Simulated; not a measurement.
# PtS2(100) (P-3m1 bulk, slab 9 Å thick) with one adsorbed Ag per surface cell: relaxation and tunnelling images, part 4 of 4

Aim: relax PtS2(100) (P-3m1 bulk, slab 9 Å thick) with one adsorbed Ag per surface cell, then simulate its STM images at several biases, and see how charge moves on adsorption.

DFT PBE, scalar-relativistic, plane waves, PAW.

## Step 7: The slab alone, at its places under the adsorbate

The COD entry's cell or inner coordinates are ideal or old and differ from later refinements, so a difference from it is no clean test against experiment.

Input file input.yaml:

```yaml
crystal:
  lattice:
    - [3.54319948, 0.0, 0.0]
    - [0.0, 5.0388, 0.0]
    - [0.0, 0.0, 30.6826688833]
  atoms:
    - { symbol: S, position: [0.0, 0.25, 0.3259168894] }
    - { symbol: Pt, position: [0.5, 0.0, 0.3592527706] }
    - { symbol: S, position: [0.0, 0.75, 0.3925886434] }
    - { symbol: S, position: [0.5, 0.25, 0.4259245161] }
    - { symbol: Pt, position: [0.0, 0.007542671, 0.4599195946] }
    - { symbol: S, position: [0.5, 0.76048313, 0.4930819542] }
    - { symbol: S, position: [0.0, 0.2526600544, 0.5273014228] }
    - { symbol: Pt, position: [0.5, 0.033425021, 0.564311476] }
    - { symbol: S, position: [0.0, 0.8784518391, 0.6093993122] }
basis:
  ecutwfc: 420.0
  fft_grid_basis: typed
kpoints:
  mp_grid: { grid: [7, 5, 1] }
hamiltonian:
  xc: pbe
  pseudopotentials: { kind: paw }
scf:
  occupations: { method: gaussian, width: 0.05 }
output:
  forces: true
  eigenvalues: true
  write_density: true
  volumetric_format: npy
efield:
  axis: 3
  dipole_correction: true
  ramp_width: 0.04
```

The run is started by

```sh
dft run input.yaml --threads 4 --pin off --max-ram 8847MiB --backend cpu --events-out ev --progress --plain --runs-dir out
```

The program printed:

```text
Warning: RAYON_NUM_THREADS=4 ignored (pool sized by the plan → 4); use --threads N
Engine: dft, aarch64-unknown-linux-gnu
Pseudopotentials: kind: paw
Pseudopotential: S, paw, valence charge 6, recommended cutoff 420 eV (normal), S.paw
Pseudopotential: Pt, paw, valence charge 18, recommended cutoff 420 eV (normal), Pt.paw
Functional definition: PBE
  parameter kappa = 0.804
  parameter beta = 0.06672455060314922
  exchange = pbe_x(kappa = kappa, mu = beta*pi^2/3)
  correlation = pbe_c(beta = beta)
Crystal: 9 atoms, lattice volume = 547.792 Å³
Basis set: ecut = 420 eV, 10689 PW (Γ), exchange–correlation on 48×72×432 points (8 copies of the dense FFT grid, shifted against one another)
Bands: 54, of which v1, the nominal top of the filled ones, is band 45 counted from 1 (44 counted from 0)
Symmetry: 2 space group operations
Space group: Pm (ITA 6), of the structure as read, at distance tolerance 8.2e-5 Å
k-points: 12 of 35 (time reversal used)
Non-local potential: S, projectors of the file, l = 0: 2, l = 1: 2, l = 2: 2
Non-local potential: Pt, projectors of the file, l = 0: 3, l = 1: 2, l = 2: 2, l = 3: 1
PAW form: soft (Blöchl's): semilocal exchange-correlation on the pseudo side does not see the compensation charge
PAW one-centre angular grid: S, 110 points (default); XC on 64 Gauss nodes
PAW one-centre angular grid: Pt, 590 points (default); XC on 64 Gauss nodes
Initial density: superposition of atomic densities (neutral atoms: chi_scale 0, normalization atom), corrected by the library's trained network
Initial wavefunctions: pseudopotential atomic-orbital guess
Functional: x = pbe(κ = 0.804, μ = 0.2195149727645171), c = pbe(β = 0.06672455060314922)
SCF iter   1: F=—  HF=-42982.150152 eV  |F-HF|=—  |Δ(HF+E_count)|=         —  Δρ=5.98e-3  dr2=1.13e0  ethr=1.77e-3  p=-0.029 e·Å  D=-9.46e-3 V/Å  ΔV_dip=0.29 eV  dr2_dipole=2.63e-1  V_vac-E_F(+/−)=6.28/5.99 eV  ⟨swp⟩=11.2  Hψ=3295  notcnv=0  defer=3
efield: sawtooth ramp at fractional position 0.9477 (placed from the atoms, in the widest stretch of the axis that holds none; the zero of the levels goes with the place), width 0.0400; the density the first Hamiltonian is built on has a dipole p = -0.029 e·Å; the dipole correction subtracts the counter field D = -9.46e-3 V/Å, which shifts the + side's vacuum level by +0.29 eV against the − side's; the planar-averaged density in the ramp window peaks in size at 3.3e-7 e/Å³
preconditioner: auto → LDOS  [insulator: Δε(μ)=0.127 eV  Ē_g=7.834 eV  σ=0.050 eV  W_gap=0.92  n_scr=66 (ndim 8)  ℏωp=12.9 eV  f_vac=0.637  D(μ)=0.85/eV (n_scr^D=4)  ε∞_Penn≈3.7  β→1.0]
SCF iter   2: F=—  HF=-42982.147870 eV  |F-HF|=—  |Δ(HF+E_count)|=   2.28e-3  Δρ=5.23e-3  dr2=7.90e-1  ethr=1.26e-3  p=-0.001 e·Å  D=-4.59e-4 V/Å  ΔV_dip=0.01 eV  dr2_dipole=1.18e-1  V_vac-E_F(+/−)=6.01/6.00 eV  ⟨swp⟩=2.0  Hψ=822  notcnv=0  defer=36
SCF iter   3: F=—  HF=-42982.105883 eV  |F-HF|=—  |Δ(HF+E_count)|=   4.20e-2  Δρ=1.09e-3  dr2=2.85e-2  ethr=8.77e-4  p=-0.014 e·Å  D=-4.79e-3 V/Å  ΔV_dip=0.15 eV  dr2_dipole=6.14e-3  V_vac-E_F(+/−)=6.16/6.01 eV  ⟨swp⟩=2.0  Hψ=661  notcnv=0  defer=36
SCF iter   4: F=—  HF=-42982.104941 eV  |F-HF|=—  |Δ(HF+E_count)|=   9.42e-4  Δρ=3.44e-4  dr2=1.96e-3  ethr=3.17e-5  p=-0.012 e·Å  D=-4.08e-3 V/Å  ΔV_dip=0.13 eV  dr2_dipole=1.64e-4  V_vac-E_F(+/−)=6.15/6.02 eV  ⟨swp⟩=1.7  Hψ=719  notcnv=0  defer=36
SCF iter   5: F=—  HF=-42982.104768 eV  |F-HF|=—  |Δ(HF+E_count)|=   1.73e-4  Δρ=1.21e-4  dr2=1.23e-4  ethr=2.18e-6  p=-0.012 e·Å  D=-3.96e-3 V/Å  ΔV_dip=0.12 eV  dr2_dipole=4.72e-6  V_vac-E_F(+/−)=6.14/6.02 eV  ⟨swp⟩=2.0  Hψ=939  notcnv=0  defer=36
SCF iter   6: F=—  HF=-42982.104788 eV  |F-HF|=—  |Δ(HF+E_count)|=   1.99e-5  Δρ=5.23e-5  dr2=2.94e-5  ethr=1.36e-7  p=-0.012 e·Å  D=-3.99e-3 V/Å  ΔV_dip=0.12 eV  dr2_dipole=2.57e-8  V_vac-E_F(+/−)=6.15/6.02 eV  ⟨swp⟩=2.0  Hψ=948  notcnv=0  defer=36
SCF iter   7: F=—  HF=-42982.105337 eV  |F-HF|=—  |Δ(HF+E_count)|=   5.49e-4  Δρ=2.18e-5  dr2=6.50e-6  ethr=3.26e-8  p=-0.012 e·Å  D=-3.98e-3 V/Å  ΔV_dip=0.12 eV  dr2_dipole=8.80e-8  V_vac-E_F(+/−)=6.15/6.02 eV  ⟨swp⟩=2.2  Hψ=912  notcnv=0  defer=36
SCF iter   8: F=—  HF=-42982.105341 eV  |F-HF|=—  |Δ(HF+E_count)|=   4.12e-6  Δρ=1.11e-5  dr2=5.45e-7  ethr=7.23e-9  p=-0.012 e·Å  D=-3.98e-3 V/Å  ΔV_dip=0.12 eV  dr2_dipole=2.44e-8  V_vac-E_F(+/−)=6.15/6.02 eV  ⟨swp⟩=2.1  Hψ=835  notcnv=0  defer=36
SCF iter   9: F=-42982.105343 eV  HF=-42982.105343 eV  |F-HF|=2.01e-7  |Δ(HF+E_count)|=   1.61e-6  Δρ=3.08e-6  dr2=7.53e-8  ethr=1.11e-10  p=-0.012 e·Å  D=-3.98e-3 V/Å  ΔV_dip=0.12 eV  dr2_dipole=6.80e-9  V_vac-E_F(+/−)=6.15/6.02 eV  ⟨swp⟩=14.5  Hψ=3108  notcnv=0
SCF 1 converged in 9 iterations: F = -42982.105343 eV  dr2 = 7.53e-8
SCF converged after 9 iterations
Free energy (F): -42982.105343 eV
Harris-Foulkes:  -42982.105343 eV  (|F-HF|=2.01e-7)
Internal energy: -42982.101314 eV  (E = F + TS)
E sigma→0 (E₀):  -42982.103328 eV
Entropy (-TS):   -0.004029 eV (-0.448 meV/atom)
Fermi energy:    -1.041876 eV
Dipole field:    D = -0.003918 V/Å  (p = -0.011859 e·Å, saw-weighted, corrected)
Work function:   Φ+ = 6.1457 eV   Φ− = 6.0255 eV
Levels:          The Fermi level and band energies are counted from a zero that moves with the ramp; work functions are not
--- Per-component energies (eV) ---
  E_band       = -1978.667665
  E_kinetic    = 2536.925110
  E_local      = -110305.377610  (includes V_loc(G=0)·N_el)
  E_nonlocal   = 767.902650
  E_hartree    = 53669.196498
  E_xc         = -1360.482675
  E_vxc        = -1422.986707  (∫ρ·V_xc dr)
  E_paw        = -31961.787147  (= ΣΔE_a)
  E_vpaw       = -893.480038  (= ΣTr[D̂ρ^β])
  E_aug_tail   = 0.000586  (compensation charges beyond the density's cutoff)
  E_efield     = 0.000023  (sawtooth field / dipole correction)
  E_vefield    = -0.065011  (∫n·V_field dr)
  E_ewald      = 43671.521250
  E_smearing   = -0.004029  (= −TS)
  E_closure    = 0.000000  (closes the sum)
  Σ components = -42982.105343   (vs F -42982.105343, Δ=0.00e0)
--- Forces (eV/Å), atoms counted from 1 ---
  atom   1  S      0.00000000    -1.09375174     0.51609025
  atom   2  Pt     0.00000000     1.34570141     0.19869568
  atom   3  S      0.00000000     0.17711747    -0.51256118
  atom   4  S      0.00000000    -0.51404999    -0.19202582
  atom   5  Pt     0.00000000    -0.06561730    -0.11923596
  atom   6  S      0.00000000     0.58069020     0.56611653
  atom   7  S      0.00000000    -0.00765384     0.36128555
  atom   8  Pt     0.00000000    -1.04423347     0.28224076
  atom   9  S      0.00000000     0.62175671    -1.10061937
  max |Σ_I F_I| component: 4.06e-5 eV/Å
--- Band table (eV; the first three rows and the last of 12) ---
  k-point 0: bands = ["-100.4074", "-99.7920", "-99.6204", "-54.6532", "-54.6210", "-54.5421", "-54.0480", "-54.0305", "-53.9276", "-53.9151", "-53.8923", "-53.5931", "-15.8534", "-14.8394", "-14.1235", "-13.6421", "-12.9443", "-12.8527", "-7.5596", "-7.3021", "-7.2263", "-6.9790", "-6.5248", "-6.4421", "-6.3647", "-6.0250", "-5.7567", "-5.0324", "-4.6694", "-4.4708", "-4.1871", "-4.0921", "-3.6771", "-3.6392", "-3.4642", "-3.4314", "-3.1783", "-3.0678", "-2.8605", "-2.1136", "-2.0318", "-1.8039", "-1.6930", "-1.4740", "-1.3136", "-0.6199", "-0.1832", "0.6345", "0.9994", "1.6345", "1.8230", "3.2582", "3.6776", "4.2633"]
  k-point 1: bands = ["-100.4074", "-99.7920", "-99.6204", "-54.6532", "-54.6210", "-54.5421", "-54.0480", "-54.0305", "-53.9276", "-53.9150", "-53.8923", "-53.5931", "-15.7379", "-14.7595", "-14.1463", "-13.8081", "-12.9960", "-12.9393", "-7.5848", "-7.2289", "-7.1888", "-7.0050", "-6.4741", "-6.4533", "-6.3836", "-5.9612", "-5.7088", "-4.9481", "-4.6775", "-4.4626", "-4.1667", "-4.1310", "-3.7092", "-3.6874", "-3.5993", "-3.2474", "-3.0827", "-3.0687", "-2.8781", "-2.0829", "-2.0799", "-1.8901", "-1.8202", "-1.3328", "-1.2818", "-0.7895", "-0.1219", "0.7063", "0.8542", "1.6122", "1.7890", "3.6579", "4.0293", "4.2424"]
  k-point 2: bands = ["-100.4074", "-99.7920", "-99.6204", "-54.6532", "-54.6210", "-54.5421", "-54.0480", "-54.0305", "-53.9276", "-53.9150", "-53.8923", "-53.5932", "-15.4876", "-14.5782", "-14.2452", "-14.1586", "-13.1036", "-13.0067", "-7.7489", "-7.2336", "-7.0887", "-6.9158", "-6.4723", "-6.4114", "-6.2145", "-6.0470", "-5.4639", "-4.7600", "-4.6839", "-4.3847", "-4.2574", "-4.1437", "-4.0687", "-3.7025", "-3.5650", "-3.2724", "-3.0315", "-2.9045", "-2.8251", "-2.1715", "-2.0282", "-2.0281", "-1.8677", "-1.4451", "-1.0547", "-0.9159", "-0.0213", "0.6643", "0.7052", "1.4539", "1.8316", "4.0608", "4.3085", "4.6488"]
  k-point 11: bands = ["-100.4072", "-99.7918", "-99.6202", "-54.6677", "-54.6195", "-54.5409", "-54.0466", "-54.0446", "-53.9297", "-53.9261", "-53.8912", "-53.5921", "-14.5472", "-14.1980", "-13.9586", "-13.7542", "-12.8845", "-12.8175", "-7.8374", "-7.7554", "-6.9587", "-6.7462", "-6.6551", "-6.2213", "-5.9453", "-5.7166", "-5.3247", "-5.1117", "-5.0221", "-4.8075", "-4.6104", "-4.2162", "-4.0473", "-3.9231", "-3.8684", "-3.7423", "-3.6404", "-3.4636", "-3.1336", "-2.8208", "-2.7463", "-2.6174", "-2.3813", "-1.4288", "-1.2550", "-0.9772", "-0.5499", "0.6645", "0.7758", "1.3697", "1.5460", "3.3132", "3.9678", "4.5096"]
```

It took 14 s on 4 threads of Arm Neoverse N1, shared host; peak memory 1 GiB.

From the log: work function 6.15 eV (top face), 6.03 eV (bottom face); dipole along +c -0.012 e·Å per cell.

## Step 8: The adsorbate layer alone

Input file input.yaml:

```yaml
crystal:
  lattice:
    - [3.54319948, 0.0, 0.0]
    - [0.0, 5.0388, 0.0]
    - [0.0, 0.0, 30.6826688833]
  atoms:
    - { symbol: Ag, position: [0.0, 1.3931727778, 0.6168843788], spin: 1.0 }
basis:
  ecutwfc: 420.0
  fft_grid_basis: typed
kpoints:
  mp_grid: { grid: [7, 5, 1] }
hamiltonian:
  xc: pbe
  pseudopotentials: { kind: paw }
scf:
  occupations: { method: gaussian, width: 0.05 }
output:
  forces: true
  eigenvalues: true
  populations: true
  write_density: true
  volumetric_format: npy
efield:
  axis: 3
  dipole_correction: true
  ramp_width: 0.04
magnetization:
  spin_polarized: true
```

The run is started by

```sh
dft run input.yaml --threads 4 --pin off --max-ram 8847MiB --backend cpu --events-out ev --progress --plain --runs-dir out
```

The program printed, cut to the lines that bear on the results:

```text
Warning: RAYON_NUM_THREADS=4 ignored (pool sized by the plan → 4); use --threads N
[...]
[... 3 set-up lines as earlier in the session ...]
[...]
Crystal: 1 atoms, lattice volume = 547.792 Å³
Basis set: ecut = 420 eV, 10689 PW (Γ), exchange–correlation on 48×72×432 points (8 copies of the dense FFT grid, shifted against one another)
Bands: 14, of which v1, the nominal top of the filled ones, is band 10 counted from 1 (9 counted from 0)
Symmetry: 4 space group operations
k-points: 12 of 35
[...]
WARN: the starting moments were not kept: the SCF closed with an absolute magnetisation of 1.4e-6 μB, where they sum to 1 μB in size (1 site). That is at most 0.1 of that sum. Measured as dr2_m measures the in/out step, that magnetisation stands 2.0e-13 eV from none, at or under the [...]
Work function:   Φ+ = 4.6824 eV   Φ− = 4.6824 eV
Levels:          The Fermi level and band energies are counted from a zero that moves with the ramp; work functions are not
[...]
--- Forces (eV/Å), atoms counted from 1 ---
  atom   1  Ag     0.00000000     0.00000000    -0.00000052
[...]
--- Band table (eV; the first three rows and the last of 24) ---
  k-point 0 ↑: bands = ["-94.4750", "-58.0001", "-57.9903", "-57.9902", "-7.2743", "-6.9223", "-6.8866", "-6.7445", "-6.7394", "-5.0388", "-1.1529", "0.5174", "0.8103", "0.8303"]
[...]
--- Löwdin populations: 1 site ---
  site symbol       q [e]    m [muB]
     0     Ag     18.9906    -0.0000
  spilling = 0.000497 (of n_electrons = 19.000000)
```

It took 19 s on 4 threads of Arm Neoverse N1, shared host; peak memory 0.8 GiB.

This gives work function 4.68 eV.

## Step 9: Density difference of adsorption

Slab with adsorbate less slab and adsorbate layer alone, all at the adsorbed geometry (valence pseudo-densities).

The interaction energy at fixed geometry is −2.29 eV per adsorbate: a strong chemical bond. The adsorbate kept the symmetry of its starting site, which needn't be the most stable one. The top face's vacuum level stands 4.60 eV above the Fermi level with the adsorbate and 6.15 eV for the slab alone at the same geometry (−1.54 eV).

## Step 10: What came out

This closing draws on all 4 parts.

| quantity | value |
| --- | --- |
| work function, top face | 4.59 eV |
| gap of the slab on its mesh | none (metal) |
| corrugation at −0.25 V, tip 3.4 Å up | 1.3 Å |
| corrugation at +0.25 V, tip 2.4 Å up | 1.2 Å |
| interaction energy at fixed geometry | -2.29 eV |
| height of the adsorbate over the top atom | 0.23 Å |

At −0.25 V the brightest spots lie over the adsorbed Ag atom; the darkest points are over the S atoms about 3.6 Å below the slab's top atoms. At +0.25 V the brightest spots lie over the top S atoms and the adsorbed Ag atom; the darkest points are over hollow sites. The interaction energy at fixed geometry is −2.29 eV per adsorbate: a strong chemical bond. The adsorbate kept the symmetry of its starting site, which needn't be the most stable one. The model has an s-wave tip and no tip-sample forces.

Counted by bands, a gap of 0.05 eV stays open on the mesh in one run that reads as metallic: the smearing reaches across it.
